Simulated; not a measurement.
# Si: the cost of one run

Program: an electronic-structure code. Level of theory: DFT r2SCAN, scalar-relativistic, plane waves, PAW. These are calculated values, not measurements.

## Step 1: The starting structure

Symmetry: F-43m, No. 216, cubic system. Conventional cell: a = 5.389 Å, b = 5.389 Å, c = 5.389 Å, α = 90.00°, β = 90.00°, γ = 90.00°. Around Zn (site symmetry -43m) lie 4 S at 2.33 Å. Around S (site symmetry -43m) lie 4 Zn at 2.33 Å.

Structure file:

```
CELL_PARAMETERS angstrom
0.00000 2.69451 2.69451
2.69451 0.00000 2.69451
2.69451 2.69451 0.00000
ATOMIC_POSITIONS crystal
Zn 0.00000 0.00000 0.00000
S 0.75000 0.75000 0.75000
```

It is the result of an earlier relaxation at this level (volume 19.56 Å³/atom; gap on the mesh: 2.70 eV).

## Step 2: The film's bulk: Si

Relaxed beforehand at this level: -639.0664 eV/atom, gap on the mesh 0.78 eV.

```
Si
1.0
     0.00000   -2.72211   -2.72211
     2.72211    0.00000   -2.72211
     2.72211   -2.72211    0.00000
Si
2
Direct
  0.00000 0.00000 0.00000
  0.75000 0.75000 0.75000
```


## Step 3: The film's bulk on the base's lattice

The (110) plane of Si is fitted to the (110) plane of ZnS, a strain of -1.0 % along x and -1.0 % along y; the third vector and the atoms relax.

The input, input.yaml:

```yaml
crystal:
  lattice:
    - [3.8106171026, 0.0, 0.0]
    - [0.0, 5.3890263875, 0.0]
    - [1.9053085513, -2.6945131938, 1.9484957693]
  atoms:
    - { symbol: Si, position: [0.0, 0.0, 0.0] }
    - { symbol: Si, position: [0.5, 0.75, 0.0] }
basis:
  ecutwfc: 500
kpoints:
  mp_grid: { grid: [7, 5, 13] }
hamiltonian:
  xc: r2scan
scf:
  occupations: { method: gaussian, width: 0.02 }
output:
  forces: true
  stress: true
  eigenvalues: true
relax:
  adjacent_minimum: "off"
  f_tol: 0.01
  max_steps: 50
  cell: { fix: [a, b, gamma], stress_tol: 0.1 }
```

The run is started by

```sh
dft run input.yaml --threads 2 --pin off --max-ram 5120MiB --backend cpu --events-out ev --progress --plain --runs-dir out
```

**Question.** How long does this run take on 2 threads of Intel Xeon 6975P-C (Granite Rapids), shared host, and how much memory does it need?

About 14 s, with a peak of 0.62 GiB.
